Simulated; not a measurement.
# CH₃BClNO: single points with varied inputs

How do the results and run time of CH₃BClNO respond when the settings are drawn wide?

Program: an electronic-structure code, Gaussian basis. Level of theory: the settings change from run to run. These are calculated values, not measurements.

## (1) The geometry

The structure was relaxed beforehand with PBE0-D4 in a triple-zeta def2 set.

SMILES `BOC(=N)Cl`, 8 atoms, charge 0, spin multiplicity 1.

Atoms are counted from 1 here; the program's logs count them from 0.

Bond lengths: B1–O2 1.360 Å, B1–H6 1.191 Å, B1–H7 1.196 Å, O2–C3 1.360 Å, C3–N4 1.245 Å, C3–Cl5 1.719 Å, N4–H8 1.018 Å. Angles: O2–B1–H6 115.9°, O2–B1–H7 119.8°, H6–B1–H7 124.3°, B1–O2–C3 123.0°, O2–C3–N4 128.9°, O2–C3–Cl5 110.0°, N4–C3–Cl5 121.1°, C3–N4–H8 111.8°.

## (2) revPBE0/cc-pVDZ

Set apart from the defaults: density fitting with cc-pVTZ-jkfit, a point charge of 1.00 e beside it, D3(BJ) dispersion, the search for lower states set to full.

in.yaml

```yaml
crystal:
  periodic: [false, false, false]
  atoms:
    - {symbol: B, position_ang: [-0.778113, 1.060268, 0.318064]}
    - {symbol: O, position_ang: [0.509671, 0.629628, 0.237581]}
    - {symbol: C, position_ang: [0.859015, -0.563688, -0.314252]}
    - {symbol: N, position_ang: [0.324132, -1.679145, -0.170259]}
    - {symbol: Cl, position_ang: [2.271036, -0.374853, -1.276746]}
    - {symbol: H, position_ang: [-0.944149, 2.100445, 0.872956]}
    - {symbol: H, position_ang: [-1.656100, 0.401427, -0.157009]}
    - {symbol: H, position_ang: [-0.493391, -1.631180, 0.433865]}
basis:
  gaussian: {orbitals: cc-pVDZ, fitting: {mean_field: cc-pVTZ-jkfit}, point_charges: [{charge: 1.00, position_ang: [5.163, 0.703, -0.597]}]}
hamiltonian: {xc: {name: revPBE0}, dispersion: d3bj}
scf: {lower_state_search: full}
output: {forces: true}
```

On the command line:

```sh
$ dft run in.yaml --threads 2 --pin off --events-out ev --progress --plain --max-ram 4352MiB
```

Standard output, cut to the lines that bear on the results:

```text
Functional definition: revPBE0
  name "revPBE0"
  cite "Zhang & Yang, Phys. Rev. Lett. 80, 890 (1998) doi:10.1103/PhysRevLett.80.890"
  cite "Adamo & Barone, J. Chem. Phys. 110, 6158 (1999) doi:10.1063/1.478522"
  cite "Perdew, Burke & Ernzerhof, Phys. Rev. Lett. 77, 3865 (1996) doi:10.1103/PhysRevLett.77.3865"
[...]
527 factors; integrals over basis functions are off by at most 9.5e-2 eV
[...]
mean field -17818.07312257 eV, -654.8021097307 hartree, gradient 3.3e-5 eV, S^2 0.000000; 0 other end points of the search recorded, 0 dependent functions left out
[...]
reference -17818.07315053 eV, -654.8021107581 hartree; 23, 23 occupied and 66, 66 virtual orbitals, 527 factors
Total energy: -17818.43456915 eV, -654.8153926474 hartree
Atom 0 at    -0.778113     1.060268     0.318064 Å, force    -0.724650     0.174383     0.003599 eV/Å
Atom 1 at     0.509671     0.629628     0.237581 Å, force     1.063046     0.047714    -0.111702 eV/Å
Atom 2 at     0.859015    -0.563688    -0.314252 Å, force    -1.297573     0.035964     0.963989 eV/Å
Atom 3 at     0.324132    -1.679145    -0.170259 Å, force     0.506190    -0.376119    -0.368689 eV/Å
Atom 4 at     2.271036    -0.374853    -1.276746 Å, force     1.008027     0.103008    -0.624049 eV/Å
Atom 5 at    -0.944149     2.100445     0.872956 Å, force     0.029943     0.205910     0.119296 eV/Å
Atom 6 at    -1.656100     0.401427    -0.157009 Å, force    -0.117236    -0.139497    -0.090168 eV/Å
Atom 7 at    -0.493391    -1.631180     0.433865 Å, force    -0.241908     0.025935     0.122587 eV/Å
Dipole moment:    -0.654707     0.119295     0.279490 e Å
```

It took 2.2 s on 2 threads of Arm Neoverse N1, shared host.

Largest force 1.617 eV/Å, dipole 3.47 D.

## (3) wB97X-V/def2-TZVPP

Set apart from the defaults: the search for lower states set to full.

Edit in.yaml of step 2 so:

```diff
@@ -12,4 +12,4 @@
 basis:
-  gaussian: {orbitals: cc-pVDZ, fitting: {mean_field: cc-pVTZ-jkfit}, point_charges: [{charge: 1.00, position_ang: [5.163, 0.703, -0.597]}]}
-hamiltonian: {xc: {name: revPBE0}, dispersion: d3bj}
+  gaussian: {orbitals: def2-TZVPP}
+hamiltonian: {xc: {name: wB97X-V}}
 scf: {lower_state_search: full}
```

The command is unchanged.

Standard output, cut to the lines that bear on the results:

```text
Functional definition: wB97X-V
  name "wB97X-V"
  cite "Mardirossian & Head-Gordon, Phys. Chem. Chem. Phys. 16, 9904 (2014) doi:10.1039/C3CP54374A"
  cite "Becke, J. Chem. Phys. 107, 8554 (1997) doi:10.1063/1.475007"
  cite "Vydrov & Van Voorhis, J. Chem. Phys. 133, 244103 (2010) doi:10.1063/1.3521275"
[...]
      + integral(e_c_pw_opposite_spin*poly(b97_u_opposite, cos0, cos1)) + vv10(b, c)
1142 factors; their error is unknown
245 factors; integrals over basis functions are off by at most 1.8e-5 eV
[...]
mean field -17820.93163319 eV, -654.9071580586 hartree, gradient 7.3e-5 eV, S^2 0.000000; 0 other end points of the search recorded, 0 dependent functions left out
[...]
reference -17820.93163128 eV, -654.9071579882 hartree; 23, 23 occupied and 185, 185 virtual orbitals, 1142 factors
Total energy: -17820.93163128 eV, -654.9071579882 hartree
Atom 0 at    -0.778113     1.060268     0.318064 Å, force    -0.244492     0.114472     0.029558 eV/Å
Atom 1 at     0.509671     0.629628     0.237581 Å, force     0.144786     0.094632     0.104833 eV/Å
Atom 2 at     0.859015    -0.563688    -0.314252 Å, force     0.117349    -0.075393    -0.095633 eV/Å
Atom 3 at     0.324132    -1.679145    -0.170259 Å, force    -0.096906    -0.134096     0.033409 eV/Å
Atom 4 at     2.271036    -0.374853    -1.276746 Å, force     0.094546     0.002508    -0.071625 eV/Å
Atom 5 at    -0.944149     2.100445     0.872956 Å, force    -0.011382     0.009077     0.002087 eV/Å
Atom 6 at    -1.656100     0.401427    -0.157009 Å, force    -0.004078    -0.011732    -0.009078 eV/Å
Atom 7 at    -0.493391    -1.631180     0.433865 Å, force     0.000177     0.000531     0.006449 eV/Å
Dipole moment:    -0.299295     0.223605     0.174307 e Å
```

It took 21 s on 2 threads of Arm Neoverse N1, shared host; peak memory 0.6 GiB.

Largest force 0.272 eV/Å, dipole 1.98 D.

## (4) BLYP/aug-pcseg-2

This run has a grid of angular degree 47, D3(BJ) dispersion.

Edit in.yaml of step 3 so:

```diff
@@ -12,5 +12,3 @@
 basis:
-  gaussian: {orbitals: def2-TZVPP}
-hamiltonian: {xc: {name: wB97X-V}}
-scf: {lower_state_search: full}
-output: {forces: true}
+  gaussian: {orbitals: aug-pcseg-2, final_grid: {core_spheres: 20, valence_spheres: 16, degree: 47}}
+hamiltonian: {xc: {name: BLYP}, dispersion: d3bj}
```

Same command.

Standard output:

```text
Functional definition: BLYP
  name "BLYP"
  cite "Becke, Phys. Rev. A 38, 3098 (1988) doi:10.1103/PhysRevA.38.3098"
  cite "Lee, Yang & Parr, Phys. Rev. B 37, 785 (1988) doi:10.1103/PhysRevB.37.785"
  parameter beta = 0.0042
  parameter a = 0.04918
  parameter b = 0.132
  parameter c = 0.2533
  parameter d = 0.349
  exchange = b88_x(beta = beta)
  correlation = lyp_c(a = a, b = b, c = c, d = d)
1281 factors; their error is unknown
mean field evaluation 1: about -17809.0147 eV, gradient 8.5e1 eV
mean field evaluation 2: about -17700.5194 eV, gradient 1.8e2 eV
mean field evaluation 4: about -17821.8057 eV, gradient 2.9e1 eV
mean field evaluation 8: about -17823.4777 eV, gradient 2.9e-1 eV
mean field evaluation 16: about -17823.4146 eV, gradient 1.9e-3 eV
mean field -17823.41460419 eV, -654.9984055597 hartree, gradient 1.5e-5 eV, S^2 0.000000; 0 other end points of the search recorded, 0 dependent functions left out
reference -17823.41500810 eV, -654.9984204030 hartree; 23, 23 occupied and 280, 280 virtual orbitals, 1281 factors
Total energy: -17823.76708962 eV, -655.0113591601 hartree
```

Run time: 18 s. Hardware: 2 threads of Arm Neoverse N1, shared host; peak memory 0.45 GiB.

## (5) B2PLYP/def2-SVPD

Options: finite nuclei, high accuracy, the search for lower states set to light.

Edit in.yaml of step 4 so:

```diff
@@ -12,3 +12,5 @@
 basis:
-  gaussian: {orbitals: aug-pcseg-2, final_grid: {core_spheres: 20, valence_spheres: 16, degree: 47}}
-hamiltonian: {xc: {name: BLYP}, dispersion: d3bj}
+  gaussian: {orbitals: def2-SVPD, nuclear_model: gaussian}
+hamiltonian: {xc: {name: B2PLYP}}
+accuracy: high
+scf: {lower_state_search: light}
```

Launched as before.

Standard output, cut to the lines that bear on the results:

```text
Functional definition: B2PLYP
  name "B2PLYP"
  cite "Grimme, J. Chem. Phys. 124, 034108 (2006) doi:10.1063/1.2148954"
  cite "Becke, Phys. Rev. A 38, 3098 (1988) doi:10.1103/PhysRevA.38.3098"
  cite "Lee, Yang & Parr, Phys. Rev. B 37, 785 (1988) doi:10.1103/PhysRevB.37.785"
[...]
2696 factors; integrals over basis functions are off by at most 3.6e-9 eV
[...]
mean field -17799.02322583 eV, -654.1020389381 hartree, gradient 9.1e-8 eV, S^2 0.000000; 0 other end points of the search recorded, 0 dependent functions left out
9 core orbitals not correlated: weight in the atoms' cores, before any rotation towards them, 1.000 or more for the frozen orbitals, at most 0.000 for the correlated occupied ones
reference -17799.02325227 eV, -654.1020399098 hartree; 14, 14 occupied and 111, 111 virtual orbitals, 2696 factors
second order -24.36930501 eV of doubles, -0.00000000 eV of singles
Total energy: -17805.60296463 eV, -654.3438398788 hartree
```

Run time: 20 s. Hardware: 2 threads of Arm Neoverse N1, shared host; peak memory 0.58 GiB.

## (6) r2SCAN0/def2-TZVPP

Set apart from the defaults: atoms shaken by 0.03 Å, D3(BJ) dispersion.

in.yaml

```yaml
crystal:
  periodic: [false, false, false]
  atoms:
    - {symbol: B, position_ang: [-0.759339, 1.118456, 0.377769]}
    - {symbol: O, position_ang: [0.498412, 0.601664, 0.253470]}
    - {symbol: C, position_ang: [0.857379, -0.557421, -0.316903]}
    - {symbol: N, position_ang: [0.325554, -1.690335, -0.189544]}
    - {symbol: Cl, position_ang: [2.280096, -0.384260, -1.274707]}
    - {symbol: H, position_ang: [-0.961722, 2.147392, 0.883717]}
    - {symbol: H, position_ang: [-1.687886, 0.356643, -0.153099]}
    - {symbol: H, position_ang: [-0.471864, -1.675965, 0.469020]}
basis:
  gaussian: {orbitals: def2-TZVPP}
hamiltonian: {xc: {name: r2SCAN0}, dispersion: d3bj}
```

Same command.

Standard output, cut to the lines that bear on the results:

```text
Warning: the engine holds no damping parameters fitted to this dispersion correction and functional, so the run takes those fitted to r2scan0 beside the three-body term, which d3bj leaves out (hamiltonian.dispersion, under Limitations)
Functional definition: r2SCAN0
  name "r2SCAN0"
  cite "Bursch, Neugebauer, Ehlert & Grimme, J. Chem. Phys. 156, 134105 (2022) doi:10.1063/5.0086040"
  cite "Furness, Kaplan, Ning, Perdew & Sun, J. Phys. Chem. Lett. 11, 8208 (2020) doi:10.1021/acs.jpclett.0c02405"
  cite "Furness, Kaplan, Ning, Perdew & Sun, J. Phys. Chem. Lett. 11, 9248 (2020) doi:10.1021/acs.jpclett.0c03077"
  parent r2scan
[...]
1157 factors; their error is unknown
[...]
mean field -17819.61468501 eV, -654.8587611055 hartree, gradient 3.9e-5 eV, S^2 0.000000; 0 other end points of the search recorded, 0 dependent functions left out
reference -17819.61469404 eV, -654.8587614375 hartree; 23, 23 occupied and 185, 185 virtual orbitals, 1157 factors
Total energy: -17819.66643108 eV, -654.8606627385 hartree
```

Wall time 10 s (2 threads of Arm Neoverse N1, shared host); peak memory 0.36 GiB.

## (7) RPA/pcseg-2

Options: atoms shaken by 0.03 Å.

in.yaml

```yaml
crystal:
  periodic: [false, false, false]
  atoms:
    - {symbol: B, position_ang: [-0.790530, 1.055395, 0.286896]}
    - {symbol: O, position_ang: [0.481247, 0.609780, 0.261573]}
    - {symbol: C, position_ang: [0.873259, -0.522438, -0.338657]}
    - {symbol: N, position_ang: [0.287368, -1.693944, -0.179925]}
    - {symbol: Cl, position_ang: [2.281165, -0.319264, -1.317778]}
    - {symbol: H, position_ang: [-0.946471, 2.066368, 0.864803]}
    - {symbol: H, position_ang: [-1.711906, 0.412729, -0.191850]}
    - {symbol: H, position_ang: [-0.469649, -1.645006, 0.416583]}
basis:
  gaussian: {orbitals: pcseg-2}
hamiltonian: {xc: {name: HF}}
correlation: {method: rpa}
```

The command is unchanged.

Standard output:

```text
Functional definition: HF
  name "HF"
  cite "Fock, Z. Phys. 61, 126 (1930) doi:10.1007/BF01340294"
  parent pbe
  exchange = exact_x
  correlation = 0
1189 factors; integrals over basis functions are off by at most 9.9e-4 eV
mean field evaluation 1: about -17769.4478 eV, gradient 4.5e1 eV
mean field evaluation 2: about -17769.6643 eV, gradient 4.5e1 eV
mean field evaluation 4: about -17774.0961 eV, gradient 4.3e0 eV
mean field evaluation 8: about -17774.1962 eV, gradient 6.5e-1 eV
mean field -17774.19990365 eV, -653.1897986737 hartree, gradient 7.2e-6 eV, S^2 0.000000; 0 other end points of the search recorded, 0 dependent functions left out; unrestricted orbitals would lower it
mean field evaluation 16: about -17774.0896 eV, gradient 2.4e0 eV
9 core orbitals not correlated: weight in the atoms' cores, before any rotation towards them, 1.000 or more for the frozen orbitals, at most 0.000 for the correlated occupied ones
reference -17774.19990365 eV, -653.1897986737 hartree; 14, 14 occupied and 173, 173 virtual orbitals, 1189 factors
Total energy: -17801.34639919 eV, -654.1874139842 hartree
```

It took 7 s on 2 threads of Arm Neoverse N1, shared host; peak memory 0.38 GiB.

## (8) SPW92/aug-pcseg-2

Set apart from the defaults: charge +1, multiplicity 2, atoms shaken by 0.08 Å.

in.yaml

```yaml
crystal:
  periodic: [false, false, false]
  atoms:
    - {symbol: B, position_ang: [-0.783122, 1.122843, 0.233278]}
    - {symbol: O, position_ang: [0.466694, 0.579885, 0.232462]}
    - {symbol: C, position_ang: [0.932208, -0.718743, -0.316282]}
    - {symbol: N, position_ang: [0.455966, -1.701934, -0.188611]}
    - {symbol: Cl, position_ang: [2.286233, -0.384448, -1.190681]}
    - {symbol: H, position_ang: [-0.831162, 1.977878, 0.749429]}
    - {symbol: H, position_ang: [-1.766166, 0.410684, -0.325048]}
    - {symbol: H, position_ang: [-0.580130, -1.585153, 0.206413]}
basis:
  gaussian: {orbitals: aug-pcseg-2}
total_charge: 1
magnetization: {spin_polarized: true, initial_magnetization: 1}
hamiltonian: {xc: {name: SPW92}}
```

The command is unchanged.

Standard output:

```text
Functional definition: SPW92
  name "SPW92"
  cite "Dirac, Proc. Camb. Phil. Soc. 26, 376 (1930) doi:10.1017/S0305004100016108"
  cite "Slater, Phys. Rev. 81, 385 (1951) doi:10.1103/PhysRev.81.385"
  cite "Perdew & Wang, Phys. Rev. B 45, 13244 (1992) doi:10.1103/PhysRevB.45.13244"
  exchange = slater_x
  correlation = pw_c
1281 factors; their error is unknown
mean field evaluation 1: about -17691.4937 eV, gradient 9.2e1 eV
mean field evaluation 2: about -17243.0985 eV, gradient 2.9e2 eV
mean field evaluation 4: about -17711.3731 eV, gradient 5.9e1 eV
mean field evaluation 8: about -17727.5731 eV, gradient 2.2e0 eV
mean field evaluation 16: about -17727.5421 eV, gradient 7.5e-2 eV
mean field evaluation 32: about -17726.1540 eV, gradient 1.1e1 eV
mean field -17727.54214367 eV, -651.4751576204 hartree, gradient 2.9e-5 eV, S^2 0.751712; 5 other end points of the search recorded, 0 dependent functions left out
reference -17727.54220285 eV, -651.4751597949 hartree; 23, 22 occupied and 280, 281 virtual orbitals, 1281 factors
Total energy: -17727.54220285 eV, -651.4751597949 hartree
```

Run time: 32 s. Hardware: 2 threads of Arm Neoverse N1, shared host; peak memory 1.2 GiB.

⟨S²⟩ 0.752.

## (9) BLYP/def2-TZVPP

Options: unrestricted orbitals, a grid of angular degree 47, high accuracy.

in.yaml

```yaml
crystal:
  periodic: [false, false, false]
  atoms:
    - {symbol: B, position_ang: [-0.778113, 1.060268, 0.318064]}
    - {symbol: O, position_ang: [0.509671, 0.629628, 0.237581]}
    - {symbol: C, position_ang: [0.859015, -0.563688, -0.314252]}
    - {symbol: N, position_ang: [0.324132, -1.679145, -0.170259]}
    - {symbol: Cl, position_ang: [2.271036, -0.374853, -1.276746]}
    - {symbol: H, position_ang: [-0.944149, 2.100445, 0.872956]}
    - {symbol: H, position_ang: [-1.656100, 0.401427, -0.157009]}
    - {symbol: H, position_ang: [-0.493391, -1.631180, 0.433865]}
basis:
  gaussian: {orbitals: def2-TZVPP, final_grid: {core_spheres: 20, valence_spheres: 16, degree: 47}}
magnetization: {spin_polarized: true, initial_magnetization: 0}
hamiltonian: {xc: {name: BLYP}}
accuracy: high
output: {forces: true}
```

The command is unchanged.

Standard output, cut to the lines that bear on the results:

```text
Functional definition: BLYP
  name "BLYP"
  cite "Becke, Phys. Rev. A 38, 3098 (1988) doi:10.1103/PhysRevA.38.3098"
  cite "Lee, Yang & Parr, Phys. Rev. B 37, 785 (1988) doi:10.1103/PhysRevB.37.785"
[...]
3584 factors; integrals over basis functions are off by at most 7.4e-9 eV
[...]
mean field -17823.02175368 eV, -654.9839685695 hartree, gradient 3.5e-8 eV, S^2 0.000000; 0 other end points of the search recorded, 0 dependent functions left out
[...]
reference -17823.02180980 eV, -654.9839706321 hartree; 23, 23 occupied and 185, 185 virtual orbitals, 3584 factors
Total energy: -17823.02180980 eV, -654.9839706321 hartree
Atom 0 at    -0.778113     1.060268     0.318064 Å, force    -0.492609     0.278890     0.073288 eV/Å
Atom 1 at     0.509671     0.629628     0.237581 Å, force     0.093277     0.743234     0.389231 eV/Å
Atom 2 at     0.859015    -0.563688    -0.314252 Å, force     0.219275    -0.103082    -0.160484 eV/Å
Atom 3 at     0.324132    -1.679145    -0.170259 Å, force    -0.251198    -0.965672     0.012662 eV/Å
Atom 4 at     2.271036    -0.374853    -1.276746 Å, force     0.739220     0.095881    -0.505773 eV/Å
Atom 5 at    -0.944149     2.100445     0.872956 Å, force    -0.018136     0.007071     0.009939 eV/Å
Atom 6 at    -1.656100     0.401427    -0.157009 Å, force    -0.013314     0.029216    -0.001392 eV/Å
Atom 7 at    -0.493391    -1.631180     0.433865 Å, force    -0.276515    -0.085538     0.182528 eV/Å
Dipole moment:    -0.246656     0.198345     0.155314 e Å
```

Run time: 36 s. Hardware: 2 threads of Arm Neoverse N1, shared host; peak memory 1.1 GiB.

Largest force 0.998 eV/Å, dipole 1.69 D, ⟨S²⟩ 0.000.

## (10) PBE-QIDH/6-31++G**

Edit in.yaml of step 9 so:

```diff
@@ -12,6 +12,4 @@
 basis:
-  gaussian: {orbitals: def2-TZVPP, final_grid: {core_spheres: 20, valence_spheres: 16, degree: 47}}
-magnetization: {spin_polarized: true, initial_magnetization: 0}
-hamiltonian: {xc: {name: BLYP}}
-accuracy: high
+  gaussian: {orbitals: "6-31++G**"}
+hamiltonian: {xc: {name: PBE-QIDH}}
 output: {forces: true}
```

Same command.

Standard output, cut to the lines that bear on the results:

```text
Functional definition: PBE-QIDH
  name "PBE-QIDH"
  cite "Brémond, Sancho-García, Pérez-Jiménez & Adamo, J. Chem. Phys. 141, 031101 (2014) doi:10.1063/1.4890314"
  cite "Perdew, Burke & Ernzerhof, Phys. Rev. Lett. 77, 3865 (1996) doi:10.1103/PhysRevLett.77.3865"
[...]
1040 factors; integrals over basis functions are off by at most 1.0e-3 eV
[...]
mean field -17799.32685183 eV, -654.1131969877 hartree, gradient 4.9e-6 eV, S^2 0.000000; 0 other end points of the search recorded, 0 dependent functions left out
9 core orbitals not correlated: weight in the atoms' cores, before any rotation towards them, 1.000 or more for the frozen orbitals, at most 0.000 for the correlated occupied ones
reference -17799.32687784 eV, -654.1131979436 hartree; 14, 14 occupied and 94, 94 virtual orbitals, 1040 factors
second order -21.50566265 eV of doubles, -0.00000000 eV of singles
[...]
Total energy: -17806.49543206 eV, -654.3766374520 hartree
Atom 0 at    -0.778113     1.060268     0.318064 Å, force    -0.290157     0.114309     0.017897 eV/Å
Atom 1 at     0.509671     0.629628     0.237581 Å, force     0.164601    -0.002832     0.027383 eV/Å
Atom 2 at     0.859015    -0.563688    -0.314252 Å, force     0.250099     0.388339    -0.093794 eV/Å
Atom 3 at     0.324132    -1.679145    -0.170259 Å, force    -0.336162    -0.411942     0.124485 eV/Å
Atom 4 at     2.271036    -0.374853    -1.276746 Å, force    -0.073523    -0.016442     0.044766 eV/Å
Atom 5 at    -0.944149     2.100445     0.872956 Å, force     0.019105    -0.161769    -0.091951 eV/Å
Atom 6 at    -1.656100     0.401427    -0.157009 Å, force     0.113929     0.082317     0.067412 eV/Å
Atom 7 at    -0.493391    -1.631180     0.433865 Å, force     0.152108     0.008021    -0.096197 eV/Å
Dipole moment:    -0.351060     0.233204     0.195239 e Å
```

It took 14 s on 2 threads of Arm Neoverse N1, shared host; peak memory 0.28 GiB.

Largest force 0.546 eV/Å, dipole 2.23 D.

## (11) All runs side by side

| level | charge | multiplicity | geometry | functions | energy (eV) | time |
| --- | --- | --- | --- | --- | --- | --- |
| revPBE0/cc-pVDZ | 0 | 1 | relaxed, point charge | 89 | -17818.435 | 2.2 s |
| wB97X-V/def2-TZVPP | 0 | 1 | relaxed | 208 | -17820.932 | 21 s |
| BLYP/aug-pcseg-2 | 0 | 1 | relaxed | 303 | -17823.767 | 18 s |
| B2PLYP/def2-SVPD | 0 | 1 | relaxed | 134 | -17805.603 | 20 s |
| r2SCAN0/def2-TZVPP | 0 | 1 | shaken | 208 | -17819.666 | 10 s |
| RPA/pcseg-2 | 0 | 1 | shaken | 196 | -17801.346 | 7 s |
| SPW92/aug-pcseg-2 | 1 | 2 | shaken | 303 | -17727.542 | 32 s |
| BLYP/def2-TZVPP | 0 | 1 | relaxed | 208 | -17823.022 | 36 s |
| PBE-QIDH/6-31++G** | 0 | 1 | relaxed | 117 | -17806.495 | 14 s |

## (12) Summary of results

| quantity | value |
| --- | --- |
| runs | 9 |
| quickest | revPBE0/cc-pVDZ, 2.2 s |
| slowest | BLYP/def2-TZVPP, 36 s |
| spread of total energies, same state and geometry | 18.2 eV |
| dipole, same state and geometry | 1.69 to 2.23 D |

**Reading.** Run time spans a factor of 17, from revPBE0/cc-pVDZ to BLYP/def2-TZVPP. The jobs differ in tasks and options as well as level. The totals spread over 18 eV; they can't be compared across methods or bases. At the PBE0-D4/def2-TZVP geometry and in the same state, runs without warnings or point charges leave forces up to 1.00 eV/Å (BLYP/def2-TZVPP). At that geometry and state the dipole changes by 32 % between the lowest and highest value.
